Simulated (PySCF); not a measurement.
# RbCd at other levels of theory

Starting from one script, swap the method and compare what comes out for RbCd.

Computed with PySCF 2.14.0. Level: method and basis as typed in the scripts.

1 further run of the same task is left out (for a known fault of the program).

### Step 1. The starting structure

RbCd: 2 atoms, charge 0, spin multiplicity 2.

Bond lengths: Rb1–Cd2 3.633 Å.

### Step 2. The base run

Input file input.py:

```python
from pyscf import gto, scf

mol = gto.M(
    atom='Rb 0 0 0; Cd 0 0 3.633',
    basis='sto-3g',
    charge=0,
    spin=1,
    verbose=4,
)
mf = scf.UHF(mol)
mf.kernel()
mf.dip_moment()
print('orbital energies (hartree):', [e[max(0, n-3):n+3].round(4) for e, n in zip(mf.mo_energy, mol.nelec)])
```

The run is started by

```sh
$ OMP_NUM_THREADS=1 python input.py
```

The program printed:

```text
PySCF version 2.14.0

[INPUT] verbose = 4
[INPUT] num. atoms = 2
[INPUT] num. electrons = 85
[INPUT] charge = 0
[INPUT] spin (= nelec alpha-beta = 2S) = 1
[INPUT] symmetry False subgroup None
[INPUT] Mole.unit = angstrom
[INPUT] Symbol           X                Y                Z      unit          X                Y                Z       unit  Magmom
[INPUT]  1 Rb     0.000000000000   0.000000000000   0.000000000000 AA    0.000000000000   0.000000000000   0.000000000000 Bohr   0.0
[INPUT]  2 Cd     0.000000000000   0.000000000000   3.633000000000 AA    0.000000000000   0.000000000000   6.865375010545 Bohr   0.0

nuclear repulsion = 258.689437543055
number of shells = 21
number of NR pGTOs = 147
number of NR cGTOs = 49
basis = sto-3g
ecp = {}

******** <class 'pyscf.scf.uhf.UHF'> ********
method = UHF
initial guess = minao
damping factor = 0
level_shift factor = 0
DIIS = <class 'pyscf.scf.diis.CDIIS'>
diis_start_cycle = 1
diis_space = 8
diis_damp = 0
SCF conv_tol = 1e-09
SCF conv_tol_grad = None
SCF max_cycles = 50
direct_scf = True
direct_scf_tol = 1e-13
number electrons alpha = 43  beta = 42
Set gradient conv threshold to 3.16228e-05
init E= -8301.44424854618
[... the frontier-level lines of each cycle are left out ...]

cycle= 1 E= -8319.10525043833  delta_E= -17.7  |g|= 0.248  |ddm|=  1.5
cycle= 2 E= -8319.14621918877  delta_E= -0.041  |g|= 0.0334  |ddm|= 0.485
cycle= 3 E= -8319.15007356435  delta_E= -0.00385  |g|= 0.0177  |ddm|= 0.225
cycle= 4 E= -8319.15140734632  delta_E= -0.00133  |g|= 0.0079  |ddm|= 0.147
cycle= 5 E= -8319.15174196739  delta_E= -0.000335  |g|= 0.00279  |ddm|= 0.0953
cycle= 6 E= -8319.15178357612  delta_E= -4.16e-05  |g|= 0.00175  |ddm|= 0.0202
cycle= 7 E= -8319.15181181434  delta_E= -2.82e-05  |g|= 0.000895  |ddm|= 0.0209
cycle= 8 E= -8319.15182097189  delta_E= -9.16e-06  |g|= 0.000181  |ddm|= 0.019
cycle= 9 E= -8319.15182114835  delta_E= -1.76e-07  |g|= 7.09e-05  |ddm|= 0.00207
cycle= 10 E= -8319.15182117383  delta_E= -2.55e-08  |g|= 2.59e-05  |ddm|= 0.000717
cycle= 11 E= -8319.15182117701  delta_E= -3.18e-09  |g|= 8.55e-06  |ddm|= 0.000179
cycle= 12 E= -8319.15182117742  delta_E= -4.07e-10  |g|= 1.93e-06  |ddm|= 9.64e-05
Extra cycle  E= -8319.15182117743  delta_E= -1.09e-11  |g|= 1.23e-06  |ddm|= 5.86e-06
converged SCF energy = -8319.15182117743  <S^2> = 0.79830296  2S+1 = 2.0477333
Dipole moment(X, Y, Z, Debye): -0.00000, -0.00000, -1.74945
orbital energies (hartree): [array([-0.2476, -0.117 ,  0.0415,  0.3537,  0.3746,  0.3746]), array([-0.2471, -0.2454, -0.0968,  0.3003,  0.3806,  0.3806])]
```

Wall time 0.85 s (1 thread of Arm Neoverse V2, shared host); peak memory 0.11 GiB.

In short: E(SCF) = -8319.151821 Eh, 12 cycles, ⟨S²⟩ = 0.798, μ = 1.75 D.

No relativity is included for the heavy element. The bond length is a typed value, not an optimised one.

### Step 3. MP2

Variant 1 changes step after the SCF: none → mp2.

input.py: that of step 2 with these lines changed.

```diff
@@ -1,2 +1,2 @@
-from pyscf import gto, scf
+from pyscf import gto, scf, mp
 
@@ -11,2 +11,3 @@
 mf.kernel()
+mp.MP2(mf).kernel()
 mf.dip_moment()
```

The run is started by

```sh
$ OMP_NUM_THREADS=1 python input.py
```

The program printed:

```text
[... 36 set-up lines left out, the same as in an earlier log ...]
init E= -8301.44424854618
[... the frontier-level lines of each cycle are left out ...]

cycle= 1 E= -8319.10525043833  delta_E= -17.7  |g|= 0.248  |ddm|=  1.5
cycle= 2 E= -8319.14621918877  delta_E= -0.041  |g|= 0.0334  |ddm|= 0.485
cycle= 3 E= -8319.15007356435  delta_E= -0.00385  |g|= 0.0177  |ddm|= 0.225
cycle= 4 E= -8319.15140734632  delta_E= -0.00133  |g|= 0.0079  |ddm|= 0.147
cycle= 5 E= -8319.15174196739  delta_E= -0.000335  |g|= 0.00279  |ddm|= 0.0953
cycle= 6 E= -8319.15178357612  delta_E= -4.16e-05  |g|= 0.00175  |ddm|= 0.0202
cycle= 7 E= -8319.15181181434  delta_E= -2.82e-05  |g|= 0.000895  |ddm|= 0.0209
cycle= 8 E= -8319.15182097189  delta_E= -9.16e-06  |g|= 0.000181  |ddm|= 0.019
cycle= 9 E= -8319.15182114835  delta_E= -1.76e-07  |g|= 7.09e-05  |ddm|= 0.00207
cycle= 10 E= -8319.15182117383  delta_E= -2.55e-08  |g|= 2.59e-05  |ddm|= 0.000717
cycle= 11 E= -8319.15182117701  delta_E= -3.18e-09  |g|= 8.55e-06  |ddm|= 0.000179
cycle= 12 E= -8319.15182117742  delta_E= -4.07e-10  |g|= 1.93e-06  |ddm|= 9.64e-05
Extra cycle  E= -8319.15182117743  delta_E= -1.09e-11  |g|= 1.23e-06  |ddm|= 5.86e-06
converged SCF energy = -8319.15182117743  <S^2> = 0.79830296  2S+1 = 2.0477333

******** <class 'pyscf.mp.ump2.UMP2'> ********
nocc = (np.int64(43), np.int64(42)), nmo = (49, 49)
E(UMP2) = -8319.19318203075  E_corr = -0.041360853322959
E(SCS-UMP2) = -8319.19672294715  E_corr = -0.0449017697192225
E_corr(same-spin) = -0.00545913954037874
E_corr(oppo-spin) = -0.0359017137825802
Dipole moment(X, Y, Z, Debye): -0.00000, -0.00000, -1.74945
orbital energies (hartree): [array([-0.2476, -0.117 ,  0.0415,  0.3537,  0.3746,  0.3746]), array([-0.2471, -0.2454, -0.0968,  0.3003,  0.3806,  0.3806])]
```

It took 0.97 s on 1 thread of Arm Neoverse V2, shared host; peak memory 0.13 GiB.

Outcome: E(SCF) = -8319.151821 Eh (no change), 12 cycles, E(MP2) − E(SCF) = -0.04136 Eh, ⟨S²⟩ = 0.798, μ = 1.75 D (of the SCF density).

### Step 4. Blyp (UKS)

Variant 2 changes functional: none (Hartree–Fock) → blyp; SCF type: UHF → UKS; step after the SCF: none → analyze.

Input file input.py:

```python
from pyscf import gto, dft

mol = gto.M(
    atom='Rb 0 0 0; Cd 0 0 3.633',
    basis='sto-3g',
    charge=0,
    spin=1,
    verbose=4,
)
mf = dft.UKS(mol, xc='blyp')
mf.kernel()
mf.analyze()
print('orbital energies (hartree):', [e[max(0, n-3):n+3].round(4) for e, n in zip(mf.mo_energy, mol.nelec)])
```

The run is started by

```sh
$ OMP_NUM_THREADS=1 python input.py
```

The program printed:

```text
[... 20 set-up lines left out, the same as in an earlier log ...]
******** <class 'pyscf.dft.uks.UKS'> ********
method = UKS
[... 13 set-up lines left out, the same as in an earlier log ...]
XC library pyscf.dft.libxc version 7.0.0
    S. Lehtola, C. Steigemann, M. J.T. Oliveira, and M. A.L. Marques.,  SoftwareX 7, 1–5 (2018)
XC functionals = blyp
    A. D. Becke.,  Phys. Rev. A 38, 3098 (1988)
    C. Lee, W. Yang, and R. G. Parr.,  Phys. Rev. B 37, 785 (1988)
    B. Miehlich, A. Savin, H. Stoll, and H. Preuss.,  Chem. Phys. Lett. 157, 200 (1989)
radial grids:
    Treutler-Ahlrichs [JCP 102, 346 (1995); DOI:10.1063/1.469408] (M4) radial grids
[... 1 set-up line left out, the same as in an earlier log ...]
becke partition: Becke, JCP 88, 2547 (1988); DOI:10.1063/1.454033
pruning grids: <function nwchem_prune>
grids dens level: 3
symmetrized grids: False
atomic radii adjust function: <function treutler_atomic_radii_adjust>
small_rho_cutoff = 0
[... 1 set-up line left out, the same as in an earlier log ...]
tot grids = 44304
init E= -8305.35152821831
[... the frontier-level lines of each cycle are left out ...]

cycle= 1 E= -8322.1888943604  delta_E= -16.8  |g|= 0.249  |ddm|= 1.45

cycle= 2 E= -8321.68867914738  delta_E=  0.5  |g|= 0.499  |ddm|= 3.11
cycle= 3 E= -8322.22153528961  delta_E= -0.533  |g|= 0.164  |ddm|= 3.02
cycle= 4 E= -8322.25811716969  delta_E= -0.0366  |g|= 0.0443  |ddm|= 1.12
cycle= 5 E= -8322.2601918737  delta_E= -0.00207  |g|= 0.0274  |ddm|= 0.459
cycle= 6 E= -8322.26216466263  delta_E= -0.00197  |g|= 0.00352  |ddm|= 0.204
cycle= 7 E= -8322.26218171483  delta_E= -1.71e-05  |g|= 0.00178  |ddm|= 0.0283
cycle= 8 E= -8322.26218849286  delta_E= -6.78e-06  |g|= 0.00045  |ddm|= 0.0115
cycle= 9 E= -8322.26218908628  delta_E= -5.93e-07  |g|= 2.54e-05  |ddm|= 0.00378
cycle= 10 E= -8322.26218908841  delta_E= -2.13e-09  |g|= 9.36e-06  |ddm|= 0.000247
cycle= 11 E= -8322.26218908863  delta_E= -2.2e-10  |g|= 5.23e-07  |ddm|= 8.03e-05
Extra cycle  E= -8322.26218908865  delta_E= -1.64e-11  |g|= 1.41e-06  |ddm|= 1.45e-05
converged SCF energy = -8322.26218908865  <S^2> = 0.75184457  2S+1 = 2.0018437
**** SCF Summaries ****
Total Energy =                       -8322.262189088649393
Nuclear Repulsion Energy =             258.689437543055305
One-electron Energy =               -12070.270996049499445
Two-electron Energy =                 3489.319369417795770
Two-electron Coulomb Energy =         3740.441050675846327
DFT Exchange-Correlation Energy =     -251.121681258050529
**** MO energy ****
                             alpha | beta                alpha | beta
MO #1   energy= -932.374583287581  | -932.374395775956  occ= 1 | 1
MO #2   energy= -535.876292005205  | -535.87507118869   occ= 1 | 1
MO #3   energy= -133.642510973718  | -133.642039554847  occ= 1 | 1
MO #4   energy= -126.863336908146  | -126.862826703464  occ= 1 | 1
MO #5   energy= -126.863062896256  | -126.862826703464  occ= 1 | 1
MO #6   energy= -126.863062896256  | -126.862526242267  occ= 1 | 1
MO #7   energy= -69.204200381207   | -69.2033280809352  occ= 1 | 1
MO #8   energy= -64.2237501043494  | -64.2229834870598  occ= 1 | 1
MO #9   energy= -64.2237501043494  | -64.2229834870596  occ= 1 | 1
MO #10  energy= -64.2235706687859  | -64.2228078266057  occ= 1 | 1
MO #11  energy= -23.6392640626852  | -23.6387895603882  occ= 1 | 1
MO #12  energy= -21.0404494628804  | -21.04002253501    occ= 1 | 1
MO #13  energy= -21.0404494628803  | -21.0400225350099  occ= 1 | 1
MO #14  energy= -21.0400214343246  | -21.0393383095964  occ= 1 | 1
MO #15  energy= -13.7159306905808  | -13.7154008592311  occ= 1 | 1
MO #16  energy= -13.7159301102374  | -13.7154002672244  occ= 1 | 1
MO #17  energy= -13.715893074407   | -13.7148401004234  occ= 1 | 1
MO #18  energy= -13.7151909601986  | -13.7148401004234  occ= 1 | 1
MO #19  energy= -13.7151909601986  | -13.7146709632309  occ= 1 | 1
MO #20  energy= -9.78247760009737  | -9.7813335909101   occ= 1 | 1
MO #21  energy= -7.64655119262107  | -7.64537153570508  occ= 1 | 1
MO #22  energy= -7.64655119262103  | -7.64537153570506  occ= 1 | 1
MO #23  energy= -7.64586997946304  | -7.64470406270877  occ= 1 | 1
MO #24  energy= -2.96245120354719  | -2.95949135073955  occ= 1 | 1
MO #25  energy= -2.941577320845    | -2.94057681734652  occ= 1 | 1
MO #26  energy= -2.94157705184501  | -2.94057654926753  occ= 1 | 1
MO #27  energy= -2.94104420349308  | -2.94005360947065  occ= 1 | 1
MO #28  energy= -2.94104420349305  | -2.94005360947064  occ= 1 | 1
MO #29  energy= -2.94086653556591  | -2.93987926293443  occ= 1 | 1
MO #30  energy= -1.96044472490032  | -1.95701567206865  occ= 1 | 1
MO #31  energy= -1.95924341451647  | -1.95701567206863  occ= 1 | 1
MO #32  energy= -1.95924341451645  | -1.95583444429761  occ= 1 | 1
MO #33  energy= -0.987199232351231 | -0.983024119315566 occ= 1 | 1
MO #34  energy= -0.49185035630595  | -0.485915315713639 occ= 1 | 1
MO #35  energy= -0.491850356305934 | -0.485915315713608 occ= 1 | 1
MO #36  energy= -0.48893440815042  | -0.482952201508082 occ= 1 | 1
MO #37  energy= -0.0291828792002712 | -0.0223057811813454 occ= 1 | 1
MO #38  energy= 0.0737060252562828 | 0.0807255709683128 occ= 1 | 1
MO #39  energy= 0.0796902431188565 | 0.0816412405740019 occ= 1 | 1
MO #40  energy= 0.0796994581209378 | 0.0816505734732917 occ= 1 | 1
MO #41  energy= 0.0807159309577989 | 0.08289437161136   occ= 1 | 1
MO #42  energy= 0.0807159309578021 | 0.0828943716113867 occ= 1 | 1
MO #43  energy= 0.102189982362706  | 0.120438499138704  occ= 1 | 0
MO #44  energy= 0.189644750346354  | 0.19316525400488   occ= 0 | 0
MO #45  energy= 0.189644750346373  | 0.193165254004907  occ= 0 | 0
MO #46  energy= 0.196563019187834  | 0.210739701428438  occ= 0 | 0
MO #47  energy= 0.361855742806323  | 0.377607812856365  occ= 0 | 0
MO #48  energy= 0.361855742806432  | 0.377607812856506  occ= 0 | 0
MO #49  energy= 0.436205272295723  | 0.451404367972528  occ= 0 | 0

To work with the spin densities directly, `use mulliken_meta_spin()` only printing them here.

 ** Mulliken spin pop alpha/beta on meta-lowdin orthogonal AOs **
 ** Mulliken Spin Density (per AO)  **
spin_pop of  0 Rb 1s        0.00000
spin_pop of  0 Rb 2s        0.00002
spin_pop of  0 Rb 3s        0.00028
spin_pop of  0 Rb 4s        0.00131
spin_pop of  0 Rb 5s        0.73269
spin_pop of  0 Rb 2px      -0.00000
spin_pop of  0 Rb 2py      -0.00000
spin_pop of  0 Rb 2pz      -0.00000
spin_pop of  0 Rb 3px      -0.00001
spin_pop of  0 Rb 3py      -0.00001
spin_pop of  0 Rb 3pz      -0.00001
spin_pop of  0 Rb 4px      -0.00070
spin_pop of  0 Rb 4py      -0.00070
spin_pop of  0 Rb 4pz      -0.00075
spin_pop of  0 Rb 5px       0.00071
spin_pop of  0 Rb 5py       0.00071
spin_pop of  0 Rb 5pz       0.00051
spin_pop of  0 Rb 3dxy      0.00000
spin_pop of  0 Rb 3dyz     -0.00000
spin_pop of  0 Rb 3dz^2     0.00000
spin_pop of  0 Rb 3dxz     -0.00000
spin_pop of  0 Rb 3dx2-y2    0.00000
spin_pop of  1 Cd 1s        0.00000
spin_pop of  1 Cd 2s        0.00000
spin_pop of  1 Cd 3s        0.00001
spin_pop of  1 Cd 4s        0.00008
spin_pop of  1 Cd 5s        0.03945
spin_pop of  1 Cd 2px      -0.00000
spin_pop of  1 Cd 2py      -0.00000
spin_pop of  1 Cd 2pz       0.00000
spin_pop of  1 Cd 3px      -0.00000
spin_pop of  1 Cd 3py      -0.00000
spin_pop of  1 Cd 3pz       0.00000
spin_pop of  1 Cd 4px      -0.00000
spin_pop of  1 Cd 4py      -0.00000
spin_pop of  1 Cd 4pz       0.00009
spin_pop of  1 Cd 5px       0.00004
spin_pop of  1 Cd 5py       0.00004
spin_pop of  1 Cd 5pz       0.15173
spin_pop of  1 Cd 3dxy      0.00000
spin_pop of  1 Cd 3dyz     -0.00000
spin_pop of  1 Cd 3dz^2     0.00001
spin_pop of  1 Cd 3dxz     -0.00000
spin_pop of  1 Cd 3dx2-y2    0.00000
spin_pop of  1 Cd 4dxy      0.00000
spin_pop of  1 Cd 4dyz     -0.00004
spin_pop of  1 Cd 4dz^2     0.07457
spin_pop of  1 Cd 4dxz     -0.00004
spin_pop of  1 Cd 4dx2-y2   -0.00000
 ** Mulliken Spin Density (per atom)  **
spin density of  0 Rb =      0.73405
spin density of  1 Cd =      0.26595
 ** Mulliken pop alpha/beta on meta-lowdin orthogonal AOs **
 ** Mulliken pop       alpha | beta **
pop of  0 Rb 1s        1.00000 | 1.00000
pop of  0 Rb 2s        0.99999 | 0.99997
pop of  0 Rb 3s        0.99990 | 0.99963
pop of  0 Rb 4s        0.99980 | 0.99848
pop of  0 Rb 5s        0.84226 | 0.10957
pop of  0 Rb 2px       0.99999 | 0.99999
pop of  0 Rb 2py       0.99999 | 0.99999
pop of  0 Rb 2pz       0.99999 | 1.00000
pop of  0 Rb 3px       0.99963 | 0.99964
pop of  0 Rb 3py       0.99963 | 0.99964
pop of  0 Rb 3pz       0.99962 | 0.99963
pop of  0 Rb 4px       0.99653 | 0.99723
pop of  0 Rb 4py       0.99653 | 0.99723
pop of  0 Rb 4pz       0.99657 | 0.99732
pop of  0 Rb 5px       0.00407 | 0.00336
pop of  0 Rb 5py       0.00407 | 0.00336
pop of  0 Rb 5pz       0.01135 | 0.01084
pop of  0 Rb 3dxy      1.00000 | 1.00000
pop of  0 Rb 3dyz      1.00000 | 1.00000
pop of  0 Rb 3dz^2     1.00000 | 1.00000
pop of  0 Rb 3dxz      1.00000 | 1.00000
pop of  0 Rb 3dx2-y2    1.00000 | 1.00000
pop of  1 Cd 1s        1.00000 | 1.00000
pop of  1 Cd 2s        1.00000 | 1.00000
pop of  1 Cd 3s        0.99999 | 0.99998
pop of  1 Cd 4s        0.99996 | 0.99988
pop of  1 Cd 5s        0.99131 | 0.95186
pop of  1 Cd 2px       1.00000 | 1.00000
pop of  1 Cd 2py       1.00000 | 1.00000
pop of  1 Cd 2pz       1.00000 | 1.00000
pop of  1 Cd 3px       0.99996 | 0.99996
pop of  1 Cd 3py       0.99996 | 0.99996
pop of  1 Cd 3pz       0.99996 | 0.99996
pop of  1 Cd 4px       0.99885 | 0.99885
pop of  1 Cd 4py       0.99885 | 0.99885
pop of  1 Cd 4pz       0.99887 | 0.99878
pop of  1 Cd 5px       0.00125 | 0.00121
pop of  1 Cd 5py       0.00125 | 0.00121
pop of  1 Cd 5pz       0.16409 | 0.01236
pop of  1 Cd 3dxy      1.00000 | 1.00000
pop of  1 Cd 3dyz      1.00000 | 1.00000
pop of  1 Cd 3dz^2     1.00000 | 0.99998
pop of  1 Cd 3dxz      1.00000 | 1.00000
pop of  1 Cd 3dx2-y2    1.00000 | 1.00000
pop of  1 Cd 4dxy      1.00000 | 1.00000
pop of  1 Cd 4dyz      0.99971 | 0.99975
pop of  1 Cd 4dz^2     0.99633 | 0.92176
pop of  1 Cd 4dxz      0.99971 | 0.99975
pop of  1 Cd 4dx2-y2    1.00000 | 1.00000
In total            43.00000 | 42.00000
 ** Mulliken atomic charges   ( Nelec_alpha | Nelec_beta ) **
charge of  0Rb =      0.03415  (    18.84995     18.11590 )
charge of  1Cd =     -0.03415  (    24.15005     23.88410 )
Dipole moment(X, Y, Z, Debye): -0.00000, -0.00000, -2.00238
orbital energies (hartree): [array([0.0807, 0.0807, 0.1022, 0.1896, 0.1896, 0.1966]), array([0.0817, 0.0829, 0.0829, 0.1204, 0.1932, 0.1932])]
```

Wall time 2 s (1 thread of Arm Neoverse V2, shared host); peak memory 0.2 GiB.

Outcome: E(SCF) = -8322.262189 Eh, 11 cycles, ⟨S²⟩ = 0.752, μ = 2.00 D.

### Step 5. ROHF

Variant 3 changes SCF type: UHF → ROHF.

Input file input.py:

```python
from pyscf import gto, scf

mol = gto.M(
    atom='Rb 0 0 0; Cd 0 0 3.633',
    basis='sto-3g',
    charge=0,
    spin=1,
    verbose=4,
)
mf = scf.ROHF(mol)
mf.kernel()
mf.dip_moment()
print('orbital energies (hartree):', mf.mo_energy[..., max(0, mol.nelec[1]-3):mol.nelec[0]+3].round(4))
```

The run is started by

```sh
$ OMP_NUM_THREADS=1 python input.py
```

The program printed, shortened:

```text
[lines on the frontier levels of each cycle are left out]
[... 20 set-up lines left out, the same as in an earlier log ...]
******** <class 'pyscf.scf.rohf.ROHF'> ********
method = ROHF
[... 12 set-up lines left out, the same as in an earlier log ...]
num. doubly occ = 42  num. singly occ = 1
[... 1 set-up line left out, the same as in an earlier log ...]
init E= -8301.44424854618
cycle= 1 E= -8319.10525043834  delta_E= -17.7  |g|= 0.342  |ddm|=  1.5
cycle= 2 E= -8319.14612709199  delta_E= -0.0409  |g|= 0.0256  |ddm|= 0.573
cycle= 3 E= -8319.14846743906  delta_E= -0.00234  |g|= 0.0127  |ddm|= 0.22
cycle= 4 E= -8319.14908767821  delta_E= -0.00062  |g|= 0.00516  |ddm|= 0.106
cycle= 5 E= -8319.14923930408  delta_E= -0.000152  |g|= 0.00107  |ddm|= 0.0784
cycle= 6 E= -8319.14924123672  delta_E= -1.93e-06  |g|= 0.000157  |ddm|= 0.00747
cycle= 7 E= -8319.14924129893  delta_E= -6.22e-08  |g|= 4.68e-05  |ddm|= 0.00126
cycle= 8 E= -8319.14924130351  delta_E= -4.58e-09  |g|= 1.52e-05  |ddm|= 0.000357
cycle= 9 E= -8319.14924130399  delta_E= -4.84e-10  |g|= 3.63e-06  |ddm|= 6.57e-05
Extra cycle  E= -8319.149241304  delta_E= -1.27e-11  |g|= 2.1e-06  |ddm|= 1.12e-05
converged SCF energy = -8319.149241304
Dipole moment(X, Y, Z, Debye):  0.00000,  0.00000, -1.60306
orbital energies (hartree): [-0.2496 -0.249  -0.1058  0.1725  0.3753  0.3754  0.3754]
```

Run time: 0.77 s. Hardware: 1 thread of Arm Neoverse V2, shared host.

Outcome: E(SCF) = -8319.149241 Eh (+0.0702 eV from the base), 9 cycles, μ = 1.60 D.

### Step 6. Stability test

Variant 4 changes step after the SCF: none → stability.

input.py: that of step 2 with these lines changed.

```diff
@@ -11,2 +11,3 @@
 mf.kernel()
+mf.stability(internal=True, external=True)
 mf.dip_moment()
```

The run is started by

```sh
$ OMP_NUM_THREADS=1 python input.py
```

The program printed:

```text
[... 36 set-up lines left out, the same as in an earlier log ...]
init E= -8301.44424854618
[... the frontier-level lines of each cycle are left out ...]

cycle= 1 E= -8319.10525043833  delta_E= -17.7  |g|= 0.248  |ddm|=  1.5
cycle= 2 E= -8319.14621918877  delta_E= -0.041  |g|= 0.0334  |ddm|= 0.485
cycle= 3 E= -8319.15007356435  delta_E= -0.00385  |g|= 0.0177  |ddm|= 0.225
cycle= 4 E= -8319.15140734632  delta_E= -0.00133  |g|= 0.0079  |ddm|= 0.147
cycle= 5 E= -8319.15174196739  delta_E= -0.000335  |g|= 0.00279  |ddm|= 0.0953
cycle= 6 E= -8319.15178357612  delta_E= -4.16e-05  |g|= 0.00175  |ddm|= 0.0202
cycle= 7 E= -8319.15181181434  delta_E= -2.82e-05  |g|= 0.000895  |ddm|= 0.0209
cycle= 8 E= -8319.15182097189  delta_E= -9.16e-06  |g|= 0.000181  |ddm|= 0.019
cycle= 9 E= -8319.15182114835  delta_E= -1.76e-07  |g|= 7.09e-05  |ddm|= 0.00207
cycle= 10 E= -8319.15182117383  delta_E= -2.55e-08  |g|= 2.59e-05  |ddm|= 0.000717
cycle= 11 E= -8319.15182117701  delta_E= -3.18e-09  |g|= 8.55e-06  |ddm|= 0.000179
cycle= 12 E= -8319.15182117742  delta_E= -4.07e-10  |g|= 1.93e-06  |ddm|= 9.64e-05
Extra cycle  E= -8319.15182117743  delta_E= -1.09e-11  |g|= 1.23e-06  |ddm|= 5.86e-06
converged SCF energy = -8319.15182117743  <S^2> = 0.79830296  2S+1 = 2.0477333
uhf_internal: lowest eigs of H = [0.11131367 0.11131733 0.15507735]
<class 'pyscf.scf.uhf.UHF'> wavefunction is stable in the internal stability analysis
uhf_real2complex: lowest eigs of H = [0.14427405 0.15410836 0.15411782]
<class 'pyscf.scf.uhf.UHF'> wavefunction is stable in the real -> complex stability analysis
uhf_external: lowest eigs of H = [3.31057930e-07 5.41996782e-02 7.04725723e-02]
<class 'pyscf.scf.uhf.UHF'> wavefunction is stable in the UHF/UKS -> GHF/GKS stability analysis
Dipole moment(X, Y, Z, Debye): -0.00000, -0.00000, -1.74945
orbital energies (hartree): [array([-0.2476, -0.117 ,  0.0415,  0.3537,  0.3746,  0.3746]), array([-0.2471, -0.2454, -0.0968,  0.3003,  0.3806,  0.3806])]
```

Run time: 1.5 s. Hardware: 1 thread of Arm Neoverse V2, shared host.

Result: E(SCF) = -8319.151821 Eh (no change), 12 cycles, ⟨S²⟩ = 0.798, μ = 1.75 D, internal stable; real -> complex stable; UHF/UKS -> GHF/GKS stable.

(Part 1 of 2 ends here.)
